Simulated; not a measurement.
Input file:

```yaml
crystal:
  lattice:
    - [5.70502, 0.0, 0.0]
    - [-2.85251, 4.940692, 0.0]
    - [0.0, 0.0, 16.200255]
  atoms:
    - { symbol: W, position: [0.0, 0.0, 0.0617274] }
    - { symbol: C, position: [0.3333333, 0.1666667, 0.1481511] }
    - { symbol: W, position: [0.0, 0.0, 0.2345747] }
    - { symbol: C, position: [0.3333333, 0.1666667, 0.3209983] }
    - { symbol: W, position: [0.0, 0.5, 0.0617274] }
    - { symbol: C, position: [0.3333333, 0.6666667, 0.1481511] }
    - { symbol: W, position: [0.0, 0.5, 0.2345747] }
    - { symbol: C, position: [0.3333333, 0.6666667, 0.3209983] }
    - { symbol: W, position: [0.5, 0.0, 0.0617274] }
    - { symbol: C, position: [0.8333333, 0.1666667, 0.1481511] }
    - { symbol: W, position: [0.5, 0.0, 0.2345747] }
    - { symbol: C, position: [0.8333333, 0.1666667, 0.3209983] }
    - { symbol: W, position: [0.5, 0.5, 0.0617274] }
    - { symbol: C, position: [0.8333333, 0.6666667, 0.1481511] }
    - { symbol: W, position: [0.5, 0.5, 0.2345747] }
    - { symbol: C, position: [0.8333333, 0.6666667, 0.3209983] }
    - { symbol: C, position: [0.0634452, 0.6571287, 0.3777876] }
basis:
  ecutwfc: 420.0
kpoints:
  mp_grid: { grid: [5, 5, 1] }
hamiltonian:
  xc: pbesol
  pseudopotentials: { kind: paw, paw: { folder: soft_1 } }
scf:
  occupations: { method: gaussian, width: 0.05 }
  lower_state_search: "off"
relax:
  f_tol: 0.03
  max_steps: 60
  adjacent_minimum: "off"
  constraints: [{ sites: [0, 4, 8, 12] }]
```

Command:

```bash
$ dft run input.yaml --threads 4 --pin off --max-ram 10240MiB --backend cpu --events-out ev --progress --plain --runs-dir out
```

Hardware: 4 threads of Arm Neoverse V2, with other jobs on the host.

Question: Roughly how long does this run take, and how much memory?

Answer: 82 s, with a peak of 1.3 GiB, for 10 ionic steps.
